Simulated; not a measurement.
# FeGe2 (I4/mcm): magnetic orders compared, part 2 of 4

Which of a few magnetic orders of FeGe2 (I4/mcm) is lowest at one geometry?

DFT r²SCAN, scalar-relativistic, plane waves, PAW. The steps go on from the part before.

### Step 3. Ferromagnetic, larger cell

input.yaml reads:

```yaml
crystal:
  lattice:
    - [5.9251590176, 0.0, 0.0]
    - [0.0, 5.9251590176, 0.0]
    - [0.0, 0.0, 4.9071213016]
  atoms:
    - { symbol: Fe, position: [0.0, 0.0, 0.75], spin: 2.5 }
    - { symbol: Fe, position: [0.0, 0.0, 0.25], spin: 2.5 }
    - { symbol: Ge, position: [0.6546405243, 0.1546405243, 0.0] }
    - { symbol: Ge, position: [0.1546405243, 0.3453594757, 0.0] }
    - { symbol: Ge, position: [0.3453594757, 0.1546405243, 0.5] }
    - { symbol: Ge, position: [-0.1546405243, 0.3453594757, 0.5] }
    - { symbol: Fe, position: [0.5, 0.5, 1.25], spin: 2.5 }
    - { symbol: Fe, position: [0.5, 0.5, 0.75], spin: 2.5 }
    - { symbol: Ge, position: [1.1546405243, 0.6546405243, 0.5] }
    - { symbol: Ge, position: [0.6546405243, 0.8453594757, 0.5] }
    - { symbol: Ge, position: [0.8453594757, 0.6546405243, 1.0] }
    - { symbol: Ge, position: [0.3453594757, 0.8453594757, 1.0] }
basis:
  ecutwfc: 500
  ecutrho_ratio: 4
kpoints:
  mp_grid: { grid: [6, 6, 6] }
hamiltonian:
  xc: r2scan
scf:
  occupations: { method: gaussian, width: 0.05 }
  lower_state_search: "off"
output:
  forces: true
  stress: true
  eigenvalues: true
  populations: true
magnetization:
  spin_polarized: true
```

Launch:

```sh
> dft run input.yaml --threads 4 --pin off --max-ram 10240MiB --backend cpu --events-out ev --progress --plain --runs-dir out
```

What it wrote:

```text
Warning: RAYON_NUM_THREADS=4 ignored (pool sized by the plan → 4); use --threads N
Engine: dft, aarch64-unknown-linux-gnu
Pseudopotentials: kind: paw
Pseudopotential: Fe, paw, valence charge 16, recommended cutoff 500 eV (meta_gga), Fe.paw
Pseudopotential: Ge, paw, valence charge 14, recommended cutoff 500 eV (meta_gga), Ge.paw
Functional definition: r2SCAN
  parameter k0 = 0.174
  parameter k1 = 0.065
  parameter a1 = 4.9479
  exchange = r2scan_x(k0 = k0, k1 = k1, a1 = a1)
  correlation = r2scan_c
Crystal: 12 atoms, lattice volume = 172.277 Å³
Basis set: ecut = 500 eV, 4333 PW (Γ), exchange–correlation on 180×180×144 points (64 copies of the dense FFT grid, shifted against one another)
Bands: 112, of which v1, the nominal top of the filled ones, is band 88 counted from 1 (87 counted from 0)
Symmetry: 32 space group operations
Space group: I4/mcm (ITA 140), of the structure as read, at distance tolerance 5.6e-5 Å
Magnetic group: BNS 140.541 (UNI 1201), of the structure as read, at distance tolerance 5.6e-5 Å
k-points: 40 of 216
Non-local potential: Fe, projectors of the file, l = 0: 3, l = 1: 2, l = 2: 3, l = 3: 1
Non-local potential: Ge, projectors of the file, l = 0: 2, l = 1: 2, l = 2: 3, l = 3: 1
PAW form: soft (Blöchl's): semilocal exchange-correlation on the pseudo side does not see the compensation charge
PAW frozen core: Fe, regenerated for the run's functional (the file was generated under x = pbe(κ = 0.804, μ = 0.2195149727645171), c = pbe(β = 0.06672455060314922))
PAW frozen core: Ge, regenerated for the run's functional (the file was generated under x = pbe(κ = 0.804, μ = 0.2195149727645171), c = pbe(β = 0.06672455060314922))
PAW one-centre angular grid: Fe, 590 points (default); XC on 160 Gauss nodes
PAW one-centre angular grid: Ge, 590 points (default); XC on 160 Gauss nodes
Initial density: superposition of atomic densities (chi_scale 0.1, normalization cell)
Starting moments: Σ|m| = 10 μB on 4 of 12 sites
Initial wavefunctions: pseudopotential atomic-orbital guess
Functional: x = r2scan, c = r2scan; τ floored in thin density (d = 2e-4 eV/Å³)
SCF iter   1: F=-52333.628597 eV  HF=-52367.529870 eV  |F-HF|=3.39e1  |Δ(HF+E_count)|=         —  Δρ=9.60e-2 (↑2.83e-2 ↓9.60e-2)  dr2=3.83e1  dr2_τ=3.14e-1  dr2_m=2.65e0  M=5.521 μB ∫|m|=7.049 μB  β_m=0.30  ethr=3.10e-3  ⟨swp⟩=5.3  Hψ=28163  notcnv=0  defer=221
preconditioner: auto → Kerker (q_TF=auto, 2.738 Å⁻¹)  [metal: Δε(μ)=0.019 eV  Ē_g=19.626 eV  σ=0.050 eV  W_gap=0.21  n_scr=64 (ndim 8)  ℏωp=33.9 eV  f_vac=0.000  D(μ)=5.87/eV (n_scr^D=46)]
spin=Collinear: Kerker preconditioning applied to the charge; magnetization (m = ρ↑ − ρ↓) channel mixes plain (no charge-response kernel on spin).
SCF iter   2: F=-52363.381964 eV  HF=-52365.076129 eV  |F-HF|=1.69e0  |Δ(HF+E_count)|=    2.45e0  Δρ=3.96e-2 (↑3.96e-2 ↓2.86e-2)  dr2=3.98e0  dr2_τ=2.90e-2  dr2_m=2.98e-1  M=6.904 μB ∫|m|=8.555 μB  β_m=0.30  ethr=3.10e-3  ⟨swp⟩=3.0  Hψ=16243  notcnv=0  defer=1191  κ⁻¹=1.0e0(r=1)
SCF iter   3: F=-52363.595874 eV  HF=-52365.240458 eV  |F-HF|=1.64e0  |Δ(HF+E_count)|=   1.64e-1  Δρ=2.30e-2 (↑1.79e-2 ↓2.30e-2)  dr2=3.21e0  dr2_τ=1.58e-2  dr2_m=2.93e-1  M=6.351 μB ∫|m|=8.313 μB  β_m=0.30  ethr=2.26e-3  ⟨swp⟩=2.4  Hψ=12712  notcnv=0  defer=1179  κ⁻¹=3.5e-3(r=2)
SCF iter   4: F=-52365.046254 eV  HF=-52365.120059 eV  |F-HF|=7.38e-2  |Δ(HF+E_count)|=   1.20e-1  Δρ=1.22e-2 (↑1.00e-2 ↓1.22e-2)  dr2=4.46e-1  dr2_τ=1.13e-2  dr2_m=9.05e-2  M=7.002 μB ∫|m|=8.965 μB  β_m=1.00  ethr=1.82e-3  ⟨swp⟩=2.7  Hψ=11596  notcnv=0  defer=1181  κ⁻¹=2.3e-4(r=3)
SCF iter   5: F=-52365.277136 eV  HF=-52365.248520 eV  |F-HF|=2.86e-2  |Δ(HF+E_count)|=   1.28e-1  Δρ=6.58e-3 (↑4.52e-3 ↓6.58e-3)  dr2=1.72e-1  dr2_τ=1.43e-3  dr2_m=7.03e-3  M=6.884 μB ∫|m|=9.234 μB  β_m=1.00  ethr=2.54e-4  ⟨swp⟩=2.2  Hψ=18361  notcnv=0  defer=1172  κ⁻¹=2.4e-5(r=4)
SCF iter   6: F=-52365.273109 eV  HF=-52365.281657 eV  |F-HF|=8.55e-3  |Δ(HF+E_count)|=   3.31e-2  Δρ=6.74e-3 (↑3.59e-3 ↓6.74e-3)  dr2=1.48e-1  dr2_τ=9.07e-4  dr2_m=5.44e-3  M=6.682 μB ∫|m|=9.170 μB  β_m=1.20  ethr=9.78e-5  ⟨swp⟩=2.0  Hψ=13605  notcnv=0  defer=1172
Mixer restart at iter 6: flushing history
spin-set hold released at iteration 6 (site moments contracting): the magnetisation degrees of freedom join the quasi-Newton model from the next iteration; the mixer history was flushed
SCF iter   7: F=-52365.371937 eV  HF=-52365.333740 eV  |F-HF|=3.82e-2  |Δ(HF+E_count)|=   5.21e-2  Δρ=1.70e-3 (↑1.70e-3 ↓1.32e-3)  dr2=3.14e-3  dr2_τ=2.24e-4  dr2_m=1.51e-3  M=6.726 μB ∫|m|=9.228 μB  β_m=1.20  ethr=8.40e-5  ⟨swp⟩=2.0  Hψ=10949  notcnv=0  defer=1176  κ⁻¹=1.0e0(r=1)
SCF iter   8: F=-52365.372958 eV  HF=-52365.348875 eV  |F-HF|=2.41e-2  |Δ(HF+E_count)|=   1.51e-2  Δρ=1.57e-3 (↑1.36e-3 ↓1.57e-3)  dr2=1.05e-2  dr2_τ=5.74e-5  dr2_m=4.63e-5  M=6.733 μB ∫|m|=9.234 μB  β_m=1.20  ethr=1.78e-6  ⟨swp⟩=2.0  Hψ=16386  notcnv=0  defer=1176  κ⁻¹=5.0e-3(r=2)
SCF iter   9: F=-52365.379856 eV  HF=-52365.377064 eV  |F-HF|=2.79e-3  |Δ(HF+E_count)|=   2.82e-2  Δρ=4.69e-4 (↑4.69e-4 ↓4.02e-4)  dr2=9.30e-4  dr2_τ=6.44e-6  dr2_m=8.22e-6  M=6.779 μB ∫|m|=9.260 μB  β_m=1.20  ethr=1.78e-6  ⟨swp⟩=2.0  Hψ=15962  notcnv=0  defer=1176  κ⁻¹=5.4e-4(r=3)
[... 1 line left out ...]
SCF iter  11: F=-52365.380513 eV  HF=-52365.380662 eV  |F-HF|=1.49e-4  |Δ(HF+E_count)|=   3.27e-4  Δρ=2.74e-4 (↑1.03e-4 ↓2.74e-4)  dr2=3.32e-4  dr2_τ=4.63e-7  dr2_m=1.79e-5  M=6.823 μB ∫|m|=9.289 μB  β_m=1.20  ethr=3.01e-7  ⟨swp⟩=2.0  Hψ=15288  notcnv=0  defer=1176  κ⁻¹=6.5e-5(r=5)
SCF iter  12: F=-52365.380599 eV  HF=-52365.380714 eV  |F-HF|=1.15e-4  |Δ(HF+E_count)|=   5.18e-5  Δρ=1.77e-4 (↑1.03e-4 ↓1.77e-4)  dr2=1.83e-4  dr2_τ=3.59e-7  dr2_m=3.60e-6  M=6.835 μB ∫|m|=9.301 μB  β_m=1.20  ethr=1.88e-7  ⟨swp⟩=2.0  Hψ=10342  notcnv=0  defer=1176  κ⁻¹=1.8e-5(r=6)
SCF iter  13: F=-52365.380728 eV  HF=-52365.380700 eV  |F-HF|=2.80e-5  |Δ(HF+E_count)|=   1.42e-5  Δρ=5.10e-5 (↑4.85e-5 ↓5.10e-5)  dr2=7.61e-6  dr2_τ=1.36e-7  dr2_m=4.62e-7  M=6.838 μB ∫|m|=9.305 μB  β_m=1.20  ethr=1.04e-7  ⟨swp⟩=2.0  Hψ=9702  notcnv=0  defer=1176  κ⁻¹=1.2e-5(r=7)
SCF iter  14: F=-52365.380716 eV  HF=-52365.380697 eV  |F-HF|=1.94e-5  |Δ(HF+E_count)|=   2.97e-6  Δρ=4.58e-5 (↑4.58e-5 ↓4.03e-5)  dr2=4.66e-6  dr2_τ=4.63e-8  dr2_m=1.28e-7  M=6.839 μB ∫|m|=9.307 μB  β_m=1.20  ethr=4.32e-9  ⟨swp⟩=2.0  Hψ=15084  notcnv=0  defer=1176  κ⁻¹=2.4e-6(r=8)
SCF iter  15: F=-52365.380719 eV  HF=-52365.380717 eV  |F-HF|=1.79e-6  |Δ(HF+E_count)|=   2.01e-5  Δρ=4.09e-5 (↑4.09e-5 ↓3.77e-5)  dr2=8.07e-6  dr2_τ=3.21e-8  dr2_m=2.97e-8  M=6.839 μB ∫|m|=9.308 μB  β_m=1.20  ethr=2.64e-9  ⟨swp⟩=2.0  Hψ=14857  notcnv=0  defer=1176  κ⁻¹=6.2e-6(r=8)
SCF iter  16: F=-52365.380723 eV  HF=-52365.380721 eV  |F-HF|=2.37e-6  |Δ(HF+E_count)|=   3.75e-6  Δρ=1.28e-5 (↑1.28e-5 ↓1.22e-5)  dr2=3.53e-7  dr2_τ=4.49e-9  dr2_m=7.42e-8  M=6.841 μB ∫|m|=9.310 μB  β_m=1.20  ethr=2.64e-9  ⟨swp⟩=2.0  Hψ=14835  notcnv=0  defer=1176  κ⁻¹=8.7e-6(r=8)
SCF iter  17: F=-52365.380724 eV  HF=-52365.380722 eV  |F-HF|=2.00e-6  |Δ(HF+E_count)|=   1.13e-6  Δρ=1.26e-5 (↑7.12e-6 ↓1.26e-5)  dr2=2.20e-7  dr2_τ=2.94e-9  dr2_m=5.14e-8  M=6.842 μB ∫|m|=9.312 μB  β_m=1.20  ethr=2.00e-10  ⟨swp⟩=2.0  Hψ=14838  notcnv=0  defer=1176  κ⁻¹=1.1e-5(r=8)
SCF iter  18: F=-52365.380724 eV  HF=-52365.380723 eV  |F-HF|=1.37e-6  |Δ(HF+E_count)|=   1.16e-6  Δρ=6.58e-6 (↑4.29e-6 ↓6.58e-6)  dr2=7.42e-8  dr2_τ=1.09e-9  dr2_m=1.49e-8  M=6.844 μB ∫|m|=9.314 μB  β_m=1.20  ethr=5.68e-11  ⟨swp⟩=8.6  Hψ=41621  notcnv=0  κ⁻¹=6.3e-5(r=8)
SCF iter  19: F=-52365.380725 eV  HF=-52365.380724 eV  |F-HF|=6.42e-7  |Δ(HF+E_count)|=   9.48e-7  Δρ=2.39e-6 (↑2.39e-6 ↓2.26e-6)  dr2=1.49e-8  dr2_τ=1.93e-10  dr2_m=1.77e-9  M=6.845 μB ∫|m|=9.315 μB  β_m=1.20  ethr=4.22e-11  ⟨swp⟩=5.0  Hψ=34728  notcnv=0  κ⁻¹=1.7e-5(r=8)
SCF iter  20: F=-52365.380725 eV  HF=-52365.380725 eV  |F-HF|=9.93e-8  |Δ(HF+E_count)|=   6.27e-7  Δρ=1.60e-6 (↑1.23e-6 ↓1.60e-6)  dr2=5.13e-9  dr2_τ=5.91e-11  dr2_m=2.65e-10  M=6.845 μB ∫|m|=9.315 μB  ethr=8.46e-12  ⟨swp⟩=4.2  Hψ=25808  notcnv=0
SCF 1 converged in 20 iterations: F = -52365.380725 eV  dr2 = 5.13e-9
this state was not tested for a lower state beside it, because the mixer in use, unlike msr1, does not test its closes by its own steps (another_mixer; see scf.mixing.algorithm and scf.lower_state_search)
SCF converged after 20 iterations
Magnetization: 6.8451 μB (91.4226 up, 84.5774 down)
Absolute magnetization: 9.3207 μB (∫|ρ↑−ρ↓|, with the PAW one-centre terms)
Spin contamination: 0.6895 ħ² per cell (⟨S²⟩ above its minimum at these occupations)
Per-site moments (μB) at R_I (Å): [(1.9949225232371472, 1.012093768455), (1.9949225232371477, 1.012093768455), (-0.07630443329716027, 1.054252193763263), (-0.07630443329715983, 1.054252193763263), (-0.07630443329716022, 1.054252193763263), (-0.07630443329715988, 1.0542521937632632), (1.9949225232371477, 1.012093768455), (1.9949225232371477, 1.012093768455), (-0.07630443329715983, 1.0542521937632632), (-0.07630443329715993, 1.054252193763263), (-0.07630443329715957, 1.054252193763263), (-0.07630443329716001, 1.0542521937632632)]
Free energy (F): -52365.380725 eV
Harris-Foulkes:  -52365.380725 eV  (|F-HF|=9.93e-8)
Internal energy: -52365.372931 eV  (E = F + TS)
E sigma→0 (E₀):  -52365.376828 eV
Entropy (-TS):   -0.007794 eV (-0.649 meV/atom)
Fermi energy:    15.047376 eV
--- Per-component energies (eV) ---
  E_band       = -1716.454240
  E_kinetic    = 2305.973040
  E_local      = -25450.763968  (includes V_loc(G=0)·N_el)
  E_nonlocal   = 4239.393397
  E_hartree    = 11105.272129
  E_xc         = -1012.729149
  E_vxc        = -1227.307388  (∫ρ·V_xc dr)
  E_paw        = -21779.855433  (= ΣΔE_a)
  E_vpaw       = -3874.368496  (= ΣTr[D̂ρ^β])
  E_aug_tail   = 0.001164  (compensation charges beyond the density's cutoff)
  E_vtau       = 80.074324  (kinetic-family band-sum trace: ∫τ·v_τ [+ j·A + Jᵃ·Aᵃ] dr)
  E_ewald      = -21762.820084
  E_core_change = -9.844026  (= ΣΔE_core)
  E_smearing   = -0.007794  (= −TS)
  E_closure    = 0.000000  (closes the sum)
  Σ components = -52365.380725   (vs F -52365.380725, Δ=0.00e0)
--- Forces (eV/Å), atoms counted from 1 ---
  atom   1  Fe     0.00000000     0.00000000    -0.00000000
  atom   2  Fe    -0.00000000     0.00000000    -0.00000000
  atom   3  Ge    -0.02188577    -0.02188577     0.00000000
  atom   4  Ge    -0.02188577     0.02188577     0.00000000
  atom   5  Ge     0.02188577    -0.02188577     0.00000000
  atom   6  Ge     0.02188577     0.02188577     0.00000000
  atom   7  Fe    -0.00000000     0.00000000    -0.00000000
  atom   8  Fe    -0.00000000     0.00000000     0.00000000
  atom   9  Ge    -0.02188577    -0.02188577     0.00000000
  atom  10  Ge    -0.02188577     0.02188577     0.00000000
  atom  11  Ge     0.02188577    -0.02188577     0.00000000
  atom  12  Ge     0.02188577     0.02188577     0.00000000
  max |Σ_I F_I| component: 2.78e-17 eV/Å
--- Stress (GPa, compression-positive) ---
        0.118802       0.000000       0.000000
       -0.000000       0.118802       0.000000
        0.000000       0.000000       0.437034
  P = ⅓ Tr σ = 0.2249 GPa (2.249 kbar)
--- Band table (eV; the first three rows and the last of 80) ---
  k-point 0 ↑: bands = ["-76.8135", "-76.8134", "-76.7780", "-76.7780", "-41.8932", "-41.8930", "-41.6011", "-41.6011", "-41.4231", "-41.4231", "-41.4225", "-41.4225", "-41.3906", "-41.3906", "-41.3903", "-41.3903", "-10.4153", "-10.4107", "-10.4033", "-10.3865", "-10.3701", "-10.3657", "-10.3636", "-10.3583", "-10.3343", "-10.3343", "-10.3291", "-10.3291", "-10.3255", "-10.3255", "-10.3086", "-10.3086", "-10.3079", "-10.3050", "-10.2896", "-10.2852", "-10.2852", "-10.2844", "-10.2844", "-10.2743", "-10.2641", "-10.2554", "-10.2554", "-10.2507", "-10.2507", "-10.2476", "-10.2472", "-10.2448", "-10.2448", "-10.2413", "-10.2220", "-10.2052", "-10.2052", "-10.2025", "-10.1994", "-10.1994", "0.9202", "4.4591", "5.0306", "5.0306", "6.6490", "7.2521", "7.8380", "8.2187", "8.2439", "8.2439", "10.2226", "10.2226", "10.4716", "10.4716", "10.5313", "10.8259", "11.2632", "11.5451", "11.5913", "11.7363", "11.9625", "12.3940", "12.4218", "12.4218", "12.6271", "12.8519", "12.9512", "12.9512", "13.0300", "13.0300", "13.0327", "13.0435", "13.1993", "14.7382", "14.7382", "14.8271", "14.8409", "15.0556", "15.2266", "16.2417", "17.7841", "17.7841", "18.0212", "18.0212", "18.0903", "19.2292", "20.3434", "20.6686", "20.6686", "21.1591", "21.1591", "21.8387", "22.1038", "22.1442", "23.8733", "24.8183"]
[... 3 lines left out ...]
--- Löwdin populations: 12 sites ---
  site symbol       q [e]    m [muB]
     0     Fe     15.5267     2.0111
     1     Fe     15.5267     2.0111
     2     Ge     14.1469    -0.1394
     3     Ge     14.1469    -0.1394
     4     Ge     14.1469    -0.1394
     5     Ge     14.1469    -0.1394
     6     Fe     15.5267     2.0111
     7     Fe     15.5267     2.0111
     8     Ge     14.1469    -0.1394
     9     Ge     14.1469    -0.1394
    10     Ge     14.1469    -0.1394
    11     Ge     14.1469    -0.1394
  spilling = 0.004078 (of n_electrons = 176.000000)
```

Wall time 95 s (4 threads of Arm Neoverse V2, shared host); peak memory 2 GiB.

Result: volume 14.356 Å³/atom, pressure 0.22 GPa, no gap, moments in the atoms' spheres Fe 1.99; Ge -0.08 μB.

[end of part 2 of 4]
